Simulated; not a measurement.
# AlGaN2: normal modes and further scans

The task, for AlGaN2: get the zone-centre phonons and trace the energy along mode 4.

Method: DFT LDA, scalar-relativistic, plane waves, PAW.

1 further run of the same task is left out (set aside as unsound or not needed). Runs told in other sessions of the task aren't counted.

## Step 1: The starting structure

The structure is trigonal, space group P3m1 (No. 156). Conventional cell: a = 3.119 Å, b = 3.119 Å, c = 5.052 Å, α = 90.00°, β = 90.00°, γ = 120.00°. Around Al (site symmetry 3m) lie 4 N at 1.88 to 1.89 Å. Around Ga (site symmetry 3m) lie 4 N at 1.92 to 1.94 Å. Around N (site symmetry 3m) lie 3 Al at 1.89 Å and 1 Ga at 1.94 Å. N (site symmetry 3m) is surrounded by 1 Al at 1.88 Å and 3 Ga at 1.92 Å.

Structure file:

```
Al Ga N
1.0
     3.11940    0.00000    0.00000
    -1.55970    2.70148    0.00000
     0.00000    0.00000    5.05209
Al Ga N
1 1 2
Direct
  0.00000 0.00000 0.99952
  0.66667 0.33333 0.49720
  0.66667 0.33333 0.11284
  0.00000 0.00000 0.62684
```

It goes back to an entry of the Materials Project, which need not be the stable form.

This cell was relaxed beforehand with the same method: volume 10.64 Å³/atom, gap on the mesh 3.09 eV.

## Step 2: Zero of energy

Reference values: F = -4971.9219 eV; pressure 0.00 GPa; largest force 0.001 eV/Å; gap on the mesh 3.09 eV. It was computed beforehand with the settings of the runs below.

## Step 3: Zone-centre phonons by finite displacements

input.yaml reads:

```yaml
crystal:
  lattice:
    - [3.1194020693, 0.0, 0.0]
    - [-1.5597010346, 2.7014814366, 0.0]
    - [0.0, 0.0, 5.0520926231]
  atoms:
    - { symbol: Al, position: [0.0, 0.0, 0.999515185] }
    - { symbol: Ga, position: [0.6666666667, 0.3333333333, 0.4972036946] }
    - { symbol: "N", position: [0.6666666667, 0.3333333333, 0.1128429955] }
    - { symbol: "N", position: [0.0, 0.0, 0.6268381348] }
basis:
  ecutwfc: 420
kpoints:
  mp_grid: { grid: [12, 12, 6] }
hamiltonian:
  xc: lda
scf:
  occupations: { method: gaussian, width: 0.05 }
output:
  eigenvalues: true
phonons:
  method: fd
  supercell: [1, 1, 1]
  amplitude: 0.02
  eigenvectors: true
  dielectric: false
```

Started as:

```console
$ dft run input.yaml --threads 2 --pin off --max-ram 5120MiB --backend cpu --events-out ev --progress --plain --runs-dir out
```

What it wrote, cut to the lines that bear on the results:

```text
Warning: RAYON_NUM_THREADS=2 ignored (pool sized by the plan → 2); use --threads N
[...]
Pseudopotentials: kind: paw
Pseudopotential: Al, paw, valence charge 3, recommended cutoff 420 eV (normal), Al.paw
Pseudopotential: Ga, paw, valence charge 13, recommended cutoff 420 eV (normal), Ga.paw
Pseudopotential: N, paw, valence charge 5, recommended cutoff 420 eV (normal), N.paw
Functional definition: SPW92
[...]
Crystal: 4 atoms, lattice volume = 42.574 Å³
Basis set: ecut = 420 eV, 833 PW (Γ)
Bands: 17, of which v1, the nominal top of the filled ones, is band 13 counted from 1 (12 counted from 0)
Symmetry: 6 space group operations
k-points: 100 of 864 (time reversal used)
[...]
SCF iter   1: F=—  HF=-4971.940885 eV  |F-HF|=—  |Δ(HF+E_count)|=         —  Δρ=1.18e-2  dr2=6.18e-2  ethr=1.77e-3  ⟨swp⟩=5.1  Hψ=8459  notcnv=0
[...]
Symmetry: 2 space group operations
[...]
SCF iter   7: F=-4971.918627 eV  HF=-4971.918627 eV  |F-HF|=1.82e-12  |Δ(HF+E_count)|=  2.91e-11  Δρ=6.56e-8  dr2=1.37e-12  ethr=1.00e-12  ⟨swp⟩=4.0  Hψ=13041  notcnv=0
[...]
SCF converged after 8 iterations
Free energy (F): -4971.921873 eV
[...]
E sigma→0 (E₀):  -4971.921873 eV
Fermi energy:    10.092251 eV
[...]
--- Forces (eV/Å), atoms counted from 1 ---
  atom   1  Al    -0.00000000     0.00000000     0.00004642
  atom   2  Ga     0.00000000    -0.00000000    -0.00013148
  atom   3  N      0.00000000     0.00000000     0.00089776
  atom   4  N     -0.00000000     0.00000000    -0.00080210
[...]
--- Band table (eV; the first three rows and the last of 100) ---
  k-point 0: bands = ["-7.1761", "-5.8782", "-4.7561", "-4.7561", "-4.4624", "-4.4624", "-3.5451", "1.7552", "7.4120", "7.4120", "8.4364", "8.5484", "8.5484", "11.6356", "14.1875", "18.3147", "19.0866"]
[...]
--- Phonons: 8 displaced members + reference (amplitude 0.02 Å, Σ member SCF iterations 56) ---
  symmetry images taken by strict's conditions (phonons.symmetry_images: auto; settled by no image being taken that strict refuses); asymmetry of the core-correction force 4.1e-8 eV/Å at the most on a site, 1.0e-7 eV/Å summed over every site of the supercell
  ASR residual: 6.878e-4 → 0.000e0 eV/Å²; symmetrization residual: 3.010e-4 eV/Å²
  largest component of a force at the reference: 9.0e-4 eV/Å
  ASR residual per site (eV/Å²): 6.88e-4 2.51e-4 3.53e-4 3.20e-4
  Γ frequencies (cm⁻¹): 0.00 0.00 0.00 185.03 185.03 424.75 578.60 578.60 604.86 652.79 652.79 715.69
  density of states and harmonic sums: on the 23×23×12 q-mesh, interpolated from the force constants of a 1×1×1 supercell (no non-analytic term)
  largest difference from the sums on the solved wave vectors: F 2.73e-1 eV, S 5.32e-4 and C_V 2.58e-4 eV/K
[...]
```

Wall time 76 s (2 threads of Arm Neoverse V1, shared host); peak memory 0.49 GiB.

The modes, lowest first (cm⁻¹, without the LO–TO term): 1: 0, 2: 0, 3: 0, 4: 185, 5: 185, 6: 425, 7: 579, 8: 579, 9: 605, 10: 653, 11: 653, 12: 716. Three modes near zero are the rigid translations.

## Step 4: Next: freezing in a mode

Mode 4 of the phonon run on this cell, counted from the lowest, is frozen in: each atom moves by x times its row below, so x is the largest displacement.

```
atom      ux     uy     uz
 Al1   1.000  0.000  0.000
 Ga2  -0.506  0.000  0.000
  N3   0.940  0.000  0.000
  N4  -0.349  0.000  0.000
```

## Step 5: Point x = -0.200 Å

input.yaml reads:

```yaml
crystal:
  lattice:
    - [3.1194020693, 0.0, 0.0]
    - [-1.5597010346, 2.7014814366, 0.0]
    - [0.0, 0.0, 5.0520926231]
  atoms:
    - { symbol: Al, position: [-0.0641148514, 0.0, 0.999515185] }
    - { symbol: Ga, position: [0.6990905706, 0.3333333333, 0.4972036946] }
    - { symbol: "N", position: [0.6063997547, 0.3333333333, 0.1128429955] }
    - { symbol: "N", position: [0.0223733925, 0.0, 0.6268381348] }
basis:
  ecutwfc: 420
kpoints:
  mp_grid: { grid: [12, 12, 6] }
hamiltonian:
  xc: lda
scf:
  occupations: { method: gaussian, width: 0.05 }
output:
  forces: true
  stress: true
  eigenvalues: true
  write_density: true
  write_potential: true
  elf: true
  volumetric_format: npy
```

Started as:

```console
$ dft run input.yaml --threads 2 --pin off --max-ram 5120MiB --backend cpu --events-out ev --progress --plain --runs-dir out
```

What it wrote:

```text
Warning: RAYON_NUM_THREADS=2 ignored (pool sized by the plan → 2); use --threads N
Engine: dft, aarch64-unknown-linux-gnu
[... 5 set-up lines as earlier in the session ...]
  exchange = slater_x
  correlation = pw_c
Crystal: 4 atoms, lattice volume = 42.574 Å³
Basis set: ecut = 420 eV, 833 PW (Γ)
Bands: 17, of which v1, the nominal top of the filled ones, is band 13 counted from 1 (12 counted from 0)
Symmetry: 1 space group operations
Space group: P1 (ITA 1), of the structure as read, at distance tolerance 3.5e-5 Å
k-points: 436 of 864 (time reversal used)
Non-local potential: Al, projectors of the file, l = 0: 2, l = 1: 2, l = 2: 1
Non-local potential: Ga, projectors of the file, l = 0: 2, l = 1: 2, l = 2: 3, l = 3: 1
Non-local potential: N, projectors of the file, l = 0: 2, l = 1: 2, l = 2: 1
PAW form: soft (Blöchl's): semilocal exchange-correlation on the pseudo side does not see the compensation charge
PAW frozen core: Al, regenerated for the run's functional, and the local potential with it (the file was generated under x = pbe(κ = 0.804, μ = 0.2195149727645171), c = pbe(β = 0.06672455060314922))
PAW frozen core: Ga, regenerated for the run's functional, and the local potential with it (the file was generated under x = pbe(κ = 0.804, μ = 0.2195149727645171), c = pbe(β = 0.06672455060314922))
PAW frozen core: N, regenerated for the run's functional, and the local potential with it (the file was generated under x = pbe(κ = 0.804, μ = 0.2195149727645171), c = pbe(β = 0.06672455060314922))
PAW one-centre angular grid: Al, 110 points (default); XC on 64 Gauss nodes
PAW one-centre angular grid: Ga, 590 points (default); XC on 64 Gauss nodes
PAW one-centre angular grid: N, 110 points (default); XC on 64 Gauss nodes
Initial density: superposition of atomic densities (neutral atoms: chi_scale 0, normalization atom), corrected by the library's trained network
Initial wavefunctions: pseudopotential atomic-orbital guess
Functional: x = slater, c = lda
SCF iter   1: F=—  HF=-4971.791636 eV  |F-HF|=—  |Δ(HF+E_count)|=         —  Δρ=1.19e-2  dr2=6.32e-2  ethr=1.77e-3  ⟨swp⟩=5.1  Hψ=37043  notcnv=0
preconditioner: auto → none  [insulator: Δε(μ)=2.766 eV  Ē_g=15.627 eV  σ=0.050 eV  W_gap=1.00  n_scr=10 (ndim 8)  ℏωp=29.0 eV  f_vac=0.000  D(μ)=0.00/eV (n_scr^D=0)  ε∞_Penn≈4.4]
SCF iter   2: F=—  HF=-4971.773482 eV  |F-HF|=—  |Δ(HF+E_count)|=   1.82e-2  Δρ=3.14e-3  dr2=3.25e-3  ethr=2.43e-4  ⟨swp⟩=2.6  Hψ=14086  notcnv=0
SCF iter   3: F=—  HF=-4971.772368 eV  |F-HF|=—  |Δ(HF+E_count)|=   1.11e-3  Δρ=1.12e-3  dr2=2.12e-4  ethr=1.25e-5  ⟨swp⟩=2.3  Hψ=10470  notcnv=0
SCF iter   4: F=—  HF=-4971.772307 eV  |F-HF|=—  |Δ(HF+E_count)|=   6.06e-5  Δρ=2.01e-4  dr2=1.38e-5  ethr=8.15e-7  ⟨swp⟩=2.4  Hψ=13268  notcnv=0
SCF iter   5: F=—  HF=-4971.772291 eV  |F-HF|=—  |Δ(HF+E_count)|=   1.60e-5  Δρ=5.62e-5  dr2=6.95e-7  ethr=5.32e-8  ⟨swp⟩=2.0  Hψ=13067  notcnv=0
SCF iter   6: F=-4971.772291 eV  HF=-4971.772291 eV  |F-HF|=7.98e-8  |Δ(HF+E_count)|=   4.55e-8  Δρ=9.98e-6  dr2=8.65e-8  ethr=3.85e-10  ⟨swp⟩=9.0  Hψ=55887  notcnv=0
SCF 1 converged in 6 iterations: F = -4971.772291 eV  dr2 = 8.65e-8
SCF converged after 6 iterations
Free energy (F): -4971.772291 eV
Harris-Foulkes:  -4971.772291 eV  (|F-HF|=7.98e-8)
Internal energy: -4971.772291 eV  (E = F + TS)
E sigma→0 (E₀):  -4971.772291 eV
Fermi energy:    10.131654 eV
--- Per-component energies (eV) ---
  E_band       = 0.970091
  E_kinetic    = 407.238894
  E_local      = -2541.339394  (includes V_loc(G=0)·N_el)
  E_nonlocal   = 535.293884
  E_hartree    = 1153.869426
  E_xc         = -228.958582
  E_vxc        = -242.470314  (∫ρ·V_xc dr)
  E_paw        = -2597.031839  (= ΣΔE_a)
  E_vpaw       = -465.487639  (= ΣTr[D̂ρ^β])
  E_aug_tail   = 0.000075  (compensation charges beyond the density's cutoff)
  E_ewald      = -1702.789039
  E_core_change = 1.944285  (= ΣΔE_core)
  E_smearing   = -0.000000  (= −TS)
  E_closure    = 0.000000  (closes the sum)
  Σ components = -4971.772291   (vs F -4971.772291, Δ=0.00e0)
--- Forces (eV/Å), atoms counted from 1 ---
  atom   1  Al     0.67841919    -0.07419109    -0.10782203
  atom   2  Ga    -0.89284085     0.08883471    -0.17178547
  atom   3  N      0.34923833     0.03408033     0.13591583
  atom   4  N     -0.13479787    -0.04872680     0.14353246
  max |Σ_I F_I| component: 1.59e-4 eV/Å
--- Stress (GPa, compression-positive) ---
       -1.536525      -0.008076       0.974309
       -0.008076       0.121862      -0.026942
        0.974310      -0.026943      -0.580791
  P = ⅓ Tr σ = -0.6652 GPa (-6.652 kbar)
--- Band table (eV; the first three rows and the last of 436) ---
  k-point 0: bands = ["-7.1693", "-5.8403", "-4.7806", "-4.7763", "-4.5015", "-4.4847", "-3.5820", "1.7995", "7.4502", "7.4644", "8.3513", "8.5229", "8.7108", "11.5525", "14.1790", "17.9791", "18.6262"]
  k-point 1: bands = ["-7.0799", "-5.8741", "-4.7806", "-4.7761", "-4.5018", "-4.4849", "-3.8057", "2.2495", "7.4737", "7.5073", "7.8592", "8.3415", "8.6408", "12.0907", "14.2371", "17.8260", "18.6906"]
  k-point 2: bands = ["-6.8502", "-5.9876", "-4.7803", "-4.7752", "-4.5018", "-4.4849", "-4.2126", "3.3424", "6.5226", "7.5393", "7.6252", "8.2889", "8.5084", "13.0029", "14.3146", "17.5802", "18.5890"]
  k-point 435: bands = ["-6.1109", "-5.1785", "-4.7084", "-4.6212", "-4.4196", "-3.8225", "-2.9875", "1.7478", "2.7586", "6.4020", "6.7336", "6.7788", "7.0605", "13.4018", "13.6366", "16.0829", "17.3294"]
```

Run time: 23 s. Hardware: 2 threads of Arm Neoverse V1, shared host; peak memory 0.59 GiB.

Density in a lattice plane of the grid's cell (edges 3.12 and 5.05 Å, at 0.000 of the third edge), which holds Al and N.

Ten even steps from ' ' (0.06 e/Å³) to '@' (3.70 e/Å³):
```
                            
                            
                            
::....                  ....
====::..              ..::--
%%%%++::..            ..--**
@@@@##==..          ..::++%%
@@@@##==::..        ..::++%%
####++--....        ..::--**
----::....          ....::::
......                    ..
                            
                            
                            
                            
                            
          ......            
        ..........          
          ........          
                            
```
Columns run along the first of these edges and rows up along the second, over one cell in 14 and 20 even steps from the bottom left corner. Atoms in the plane (fractional): Al at (0.94, 1.00), N at (0.02, 0.63).

ELF in the same plane.

Values, 12 rows by 8 columns:
```
0.06 0.11 0.19 0.25 0.34 0.29 0.07 0.04
0.84 0.71 0.32 0.10 0.07 0.14 0.39 0.76
0.87 0.85 0.68 0.25 0.08 0.19 0.63 0.85
0.25 0.59 0.79 0.43 0.15 0.26 0.70 0.73
0.24 0.61 0.81 0.37 0.19 0.24 0.69 0.75
0.77 0.78 0.63 0.24 0.22 0.23 0.47 0.78
0.47 0.40 0.25 0.17 0.20 0.20 0.25 0.43
0.09 0.07 0.10 0.18 0.21 0.18 0.14 0.10
0.08 0.14 0.29 0.43 0.44 0.34 0.19 0.09
0.09 0.36 0.62 0.67 0.66 0.60 0.36 0.09
0.01 0.34 0.74 0.75 0.75 0.74 0.32 0.01
0.04 0.07 0.60 0.67 0.70 0.69 0.09 0.05
```
Columns run along the first of these edges and rows up along the second, over one cell in 8 and 12 even steps from the bottom left corner. Atoms in the plane (fractional): Al at (0.94, 1.00), N at (0.02, 0.63).

Both are smooth fields of the valence electrons: close to the nuclei they are not physical.

Outside the cores ELF peaks at 0.90 on the N–Al line, 0.8 Å from N; 0.85 on the N–Ga line, 0.7 Å from N; 0.83 in the shell around N, 0.7 Å from N.

## Step 6: x = 0.150 Å

input.yaml reads:

```yaml
crystal:
  lattice:
    - [3.1194020693, 0.0, 0.0]
    - [-1.5597010346, 2.7014814366, 0.0]
    - [0.0, 0.0, 5.0520926231]
  atoms:
    - { symbol: Al, position: [0.0480861385, 0.0, 0.999515185] }
    - { symbol: Ga, position: [0.6423487387, 0.3333333333, 0.4972036946] }
    - { symbol: "N", position: [0.7118668506, 0.3333333333, 0.1128429955] }
    - { symbol: "N", position: [-0.0167800444, 0.0, 0.6268381348] }
basis:
  ecutwfc: 420
kpoints:
  mp_grid: { grid: [12, 12, 6] }
hamiltonian:
  xc: lda
scf:
  occupations: { method: gaussian, width: 0.05 }
output:
  forces: true
  stress: true
  eigenvalues: true
```

Started as:

```console
$ dft run input.yaml --threads 2 --pin off --max-ram 5120MiB --backend cpu --events-out ev --progress --plain --runs-dir out
```

What it wrote, cut to the lines that bear on the results:

```text
[...]
SCF converged after 6 iterations
Free energy (F): -4971.837987 eV
[...]
E sigma→0 (E₀):  -4971.837987 eV
Fermi energy:    10.129864 eV
[...]
--- Forces (eV/Å), atoms counted from 1 ---
  atom   1  Al    -0.50962783    -0.04225694    -0.06324231
  atom   2  Ga     0.66837078     0.05020305    -0.10042717
  atom   3  N     -0.25676592     0.01896212     0.08038818
  atom   4  N      0.09800793    -0.02690942     0.08312183
[...]
--- Stress (GPa, compression-positive) ---
       -0.868089       0.034922      -0.743234
        0.034921       0.058036      -0.015400
       -0.743236      -0.015402      -0.352041
  P = ⅓ Tr σ = -0.3874 GPa (-3.874 kbar)
--- Band table (eV; the first three rows and the last of 436) ---
  k-point 0: bands = ["-7.1722", "-5.8566", "-4.7705", "-4.7674", "-4.4865", "-4.4735", "-3.5662", "1.7804", "7.4326", "7.4432", "8.3988", "8.4923", "8.6713", "11.5885", "14.1819", "18.1068", "18.7143"]
[...]
```

Wall time 16 s (2 threads of Arm Neoverse V1, shared host); peak memory 0.58 GiB.

## Step 7: x = -0.100 Å

input.yaml reads:

```yaml
crystal:
  lattice:
    - [3.1194020693, 0.0, 0.0]
    - [-1.5597010346, 2.7014814366, 0.0]
    - [0.0, 0.0, 5.0520926231]
  atoms:
    - { symbol: Al, position: [-0.0320574257, 0.0, 0.999515185] }
    - { symbol: Ga, position: [0.6828786186, 0.3333333333, 0.4972036946] }
    - { symbol: "N", position: [0.6365332107, 0.3333333333, 0.1128429955] }
    - { symbol: "N", position: [0.0111866962, 0.0, 0.6268381348] }
basis:
  ecutwfc: 420
kpoints:
  mp_grid: { grid: [12, 12, 6] }
hamiltonian:
  xc: lda
scf:
  occupations: { method: gaussian, width: 0.05 }
output:
  forces: true
  stress: true
  eigenvalues: true
```

Started as:

```console
$ dft run input.yaml --threads 2 --pin off --max-ram 5120MiB --backend cpu --events-out ev --progress --plain --runs-dir out
```

What it wrote, cut to the lines that bear on the results:

```text
Warning: RAYON_NUM_THREADS=2 ignored (pool sized by the plan → 2); use --threads N
[...]
[... 5 set-up lines as earlier in the session ...]
[...]
Crystal: 4 atoms, lattice volume = 42.574 Å³
Basis set: ecut = 420 eV, 833 PW (Γ)
Bands: 17, of which v1, the nominal top of the filled ones, is band 13 counted from 1 (12 counted from 0)
[... 2 set-up lines as earlier in the session ...]
k-points: 436 of 864 (time reversal used)
[...]
SCF iter   1: F=—  HF=-4971.903780 eV  |F-HF|=—  |Δ(HF+E_count)|=         —  Δρ=1.18e-2  dr2=6.22e-2  ethr=1.77e-3  ⟨swp⟩=5.1  Hψ=36984  notcnv=0
[...]
SCF iter   6: F=-4971.884682 eV  HF=-4971.884682 eV  |F-HF|=7.80e-8  |Δ(HF+E_count)|=   5.15e-8  Δρ=1.00e-5  dr2=8.53e-8  ethr=3.85e-10  ⟨swp⟩=5.4  Hψ=35751  notcnv=0
[...]
SCF converged after 6 iterations
Free energy (F): -4971.884682 eV
[...]
E sigma→0 (E₀):  -4971.884682 eV
Fermi energy:    10.122927 eV
[...]
--- Forces (eV/Å), atoms counted from 1 ---
  atom   1  Al     0.33994705    -0.01894916    -0.02893144
  atom   2  Ga    -0.44471875     0.02238547    -0.04600369
  atom   3  N      0.16841445     0.00836153     0.03749151
  atom   4  N     -0.06363234    -0.01179911     0.03728425
[...]
--- Stress (GPa, compression-positive) ---
       -0.397067      -0.037469       0.501728
       -0.037468       0.011897      -0.006914
        0.501729      -0.006916      -0.146508
  P = ⅓ Tr σ = -0.1772 GPa (-1.772 kbar)
--- Band table (eV; the first three rows and the last of 436) ---
  k-point 0: bands = ["-7.1743", "-5.8685", "-4.7630", "-4.7610", "-4.4749", "-4.4660", "-3.5546", "1.7664", "7.4200", "7.4272", "8.4357", "8.4790", "8.6314", "11.6145", "14.1847", "18.2152", "18.8149"]
[...]
```

Wall time 16 s (2 threads of Arm Neoverse V1, shared host); peak memory 0.58 GiB.

## Step 8: Point x = 0.050 Å

input.yaml reads:

```yaml
crystal:
  lattice:
    - [3.1194020693, 0.0, 0.0]
    - [-1.5597010346, 2.7014814366, 0.0]
    - [0.0, 0.0, 5.0520926231]
  atoms:
    - { symbol: Al, position: [0.0160287128, 0.0, 0.999515185] }
    - { symbol: Ga, position: [0.6585606907, 0.3333333333, 0.4972036946] }
    - { symbol: "N", position: [0.6817333947, 0.3333333333, 0.1128429955] }
    - { symbol: "N", position: [-0.0055933481, 0.0, 0.6268381348] }
basis:
  ecutwfc: 420
kpoints:
  mp_grid: { grid: [12, 12, 6] }
hamiltonian:
  xc: lda
scf:
  occupations: { method: gaussian, width: 0.05 }
output:
  forces: true
  stress: true
  eigenvalues: true
```

Started as:

```console
$ dft run input.yaml --threads 2 --pin off --max-ram 5120MiB --backend cpu --events-out ev --progress --plain --runs-dir out
```

What it wrote, cut to the lines that bear on the results:

```text
Warning: RAYON_NUM_THREADS=2 ignored (pool sized by the plan → 2); use --threads N
[...]
[... 5 set-up lines as earlier in the session ...]
[...]
Crystal: 4 atoms, lattice volume = 42.574 Å³
Basis set: ecut = 420 eV, 833 PW (Γ)
Bands: 17, of which v1, the nominal top of the filled ones, is band 13 counted from 1 (12 counted from 0)
[... 2 set-up lines as earlier in the session ...]
k-points: 436 of 864 (time reversal used)
[...]
SCF iter   1: F=—  HF=-4971.931632 eV  |F-HF|=—  |Δ(HF+E_count)|=         —  Δρ=1.18e-2  dr2=6.19e-2  ethr=1.77e-3  ⟨swp⟩=5.1  Hψ=36970  notcnv=0
[...]
SCF iter   6: F=-4971.912590 eV  HF=-4971.912590 eV  |F-HF|=7.81e-8  |Δ(HF+E_count)|=   5.48e-8  Δρ=9.98e-6  dr2=8.45e-8  ethr=3.85e-10  ⟨swp⟩=5.4  Hψ=35836  notcnv=0
[...]
SCF converged after 6 iterations
Free energy (F): -4971.912590 eV
[...]
E sigma→0 (E₀):  -4971.912590 eV
Fermi energy:    10.110331 eV
[...]
--- Forces (eV/Å), atoms counted from 1 ---
  atom   1  Al    -0.16999217    -0.00476335    -0.00731217
  atom   2  Ga     0.22205069     0.00560726    -0.01192089
  atom   3  N     -0.08331904     0.00208041     0.01041314
  atom   4  N      0.03125516    -0.00292535     0.00866042
[...]
--- Stress (GPa, compression-positive) ---
       -0.117848       0.023084      -0.252757
        0.023084      -0.016074      -0.001738
       -0.252758      -0.001739      -0.005550
  P = ⅓ Tr σ = -0.0465 GPa (-0.465 kbar)
--- Band table (eV; the first three rows and the last of 436) ---
  k-point 0: bands = ["-7.1756", "-5.8759", "-4.7582", "-4.7573", "-4.4669", "-4.4624", "-3.5476", "1.7580", "7.4131", "7.4166", "8.4393", "8.5066", "8.5904", "11.6303", "14.1868", "18.2887", "18.9373"]
[...]
```

It took 16 s on 2 threads of Arm Neoverse V1, shared host; peak memory 0.58 GiB.

(Continued in part 2 of 2.)
